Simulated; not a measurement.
# VPt3 (Pm-3m): fixed-spin-moment curve from a Python script

A script is to give a fixed-spin-moment curve; the system is VPt3 (Pm-3m).

Program: the Python package of the program. Level of theory: DFT LDA, plane waves, PAW. These are calculated values, not measurements.

### 1 The system

It takes space group Pm-3m (No. 221, cubic). The conventional cell has a = 3.870 Å, b = 3.870 Å, c = 3.870 Å, α = 90.00°, β = 90.00°, γ = 90.00°. V (site symmetry m-3m) is surrounded by 12 Pt at 2.74 Å. Pt (site symmetry 4/mmm) is surrounded by 4 V at 2.74 Å and 8 Pt at 2.74 Å.

The script holds or builds the structure itself.

### 2 The code

File vpt3.py:

```python
'''Energy of VPt3 against a locked total moment.'''

import warnings

import dft as az

params = {
    'xc': 'lda',
    'kmesh': (7, 7, 7),
    'smearing': 'fermi_dirac',
    'sigma': 0.15,
}


def main() -> None:
    warnings.simplefilter('ignore', az.DeckWarning)

    lattice = az.Lattice.of(
        (3.87, 0.0, 0.0),
        (0.0, 3.87, 0.0),
        (0.0, 0.0, 3.87),
    )
    sites = [
        ('V', (0.0, 0.0, 0.0)),
        ('Pt', (0.0, 0.5, 0.5)),
        ('Pt', (0.5, 0.0, 0.5)),
        ('Pt', (0.5, 0.5, 0.0)),
    ]
    vpt3 = az.Crystal(lattice=lattice)
    for symbol, position in sites:
        vpt3 = vpt3.atom(symbol, position)

    base = (
        vpt3.calculation()
        .functional(params['xc'])
        .kpoints(*params['kmesh'])  # sampling of the Brillouin zone
        .occupations(params['smearing'], width=params['sigma'])  # the run then minimises F = E - TS
    )
    # a hard lock holds the total moment, with one Fermi level a spin
    rows = []
    for total in [0.0, 0.4, 0.9, 1.3, 1.8]:
        r = base.spin('collinear', total=total, lock='hard').run(threads=1, pin='off').report
        up, down = r['spin_fermi_energies_ev']
        rows.append((total, r['free_energy_ev'], up - down, r['absolute_magnetization_mub']))
    reference = rows[0][1]
    rows = [(m, 1000 * (e - reference), split, size) for m, e, split, size in rows]
    lines = [','.join(['total muB', 'F - F(0) meV', 'EF up - down eV', 'absolute muB'])] + [','.join(f'{v:.4f}' if isinstance(v, float) else str(v) for v in row) for row in rows]
    print('\n'.join(lines))
    with open('fsm.csv', 'w') as handle:
        handle.write('\n'.join(lines) + '\n')
    best = min(rows, key=lambda row: row[1])
    print(f'lowest at {best[0]} muB per cell, {best[1]:.1f} meV against the first point')


if __name__ == '__main__':
    main()
```

### 3 The input behind the calls

The package turns the script's settings into the engine's input (first run):

```yaml
crystal:
  lattice:
    - [3.87, 0.0, 0.0]
    - [0.0, 3.87, 0.0]
    - [0.0, 0.0, 3.87]
  atoms:
    - { symbol: V, position: [0.0, 0.0, 0.0] }
    - { symbol: Pt, position: [0.0, 0.5, 0.5] }
    - { symbol: Pt, position: [0.5, 0.0, 0.5] }
    - { symbol: Pt, position: [0.5, 0.5, 0.0] }
kpoints:
  mp_grid:
    grid: [7, 7, 7]
hamiltonian:
  xc: lda
magnetization:
  spin_polarized: true
  initial_magnetization: 0.0
  spin_locking:
    lock_magnetization: hard
scf:
  occupations:
    method: fermi_dirac
    width: 0.15
```

### 4 The run

Started as:

```bash
python vpt3.py
```

Output:

```text
RunWarning: this spin-polarised run has no starting moment large enough to seed its density, and nothing else in its deck makes the two spin channels differ, so an SCF from that start keeps the magnetisation at zero until it first converges, unless a state found ahead of a linear-response series gives it moments [...]
total muB,F - F(0) meV,EF up - down eV,absolute muB
0.0000,0.0000,0.0000,0.0000
0.4000,-11.3816,-0.1081,0.6215
0.9000,-46.2265,-0.1423,1.2335
1.3000,-62.8693,0.0099,1.4929
1.8000,-19.2216,0.3390,1.8623
lowest at 1.3 muB per cell, -62.9 meV against the first point
```

(Warnings from the package without file and line, shortened.)

Wall time 32 s (1 thread of Arm Neoverse V2, shared host); peak memory 0.46 GiB.

### 5 Inputs of later runs

The engine's inputs for some of the other runs:

Run 3, against run 1:

```diff
@@ -18 +18 @@
-  initial_magnetization: 0.0
+  initial_magnetization: 0.9
```

Run 4, against run 1:

```diff
@@ -18 +18 @@
-  initial_magnetization: 0.0
+  initial_magnetization: 1.3
```

Run 5, against run 1:

```diff
@@ -18 +18 @@
-  initial_magnetization: 0.0
+  initial_magnetization: 1.8
```

### 6 The runs side by side

The 5 runs, in the order started:

```
run  total moment held (μB)  energy from run 4 (meV/atom)  moment (μB/cell)  SCF cycles  CPU time (s)
  1                     0.0                         15.72              0.00          12           8.5
  2                     0.4                         12.87              0.40          11           5.5
  3                     0.9                          4.16              0.90          12           5.7
  4                     1.3                          0.00              1.30          12           5.8
  5                     1.8                         10.91              1.80          12           5.9
```

Energies are free energies F = E - TS of the smeared occupations. 

### 7 What came out

| quantity | value |
| --- | --- |
| runs compared | 5 |
| range of energy | 15.72 meV/atom |
| lowest point, total moment held (μB) | 1.3 |

What this shows: The lowest point, at 1.3, lies inside the range. It is a grid point; the true minimum lies between its neighbours. The ends stand 15.7 and 10.9 meV/atom above it. Caveats:
- For a metal this k-point mesh is coarse: on a finer one energies can move by several to tens of meV an atom and pressures by half a GPa or more, differences at one mesh by less.
- The smearing is wide enough that free energy and stress hold a thermal part of the electrons.
- Spin-orbit coupling, which matters for elements this heavy, is left out.
- Only points where the Fermi levels of the two spins meet (minima, maxima and zero moment) are free solutions; a shallow minimum can lie between the points.
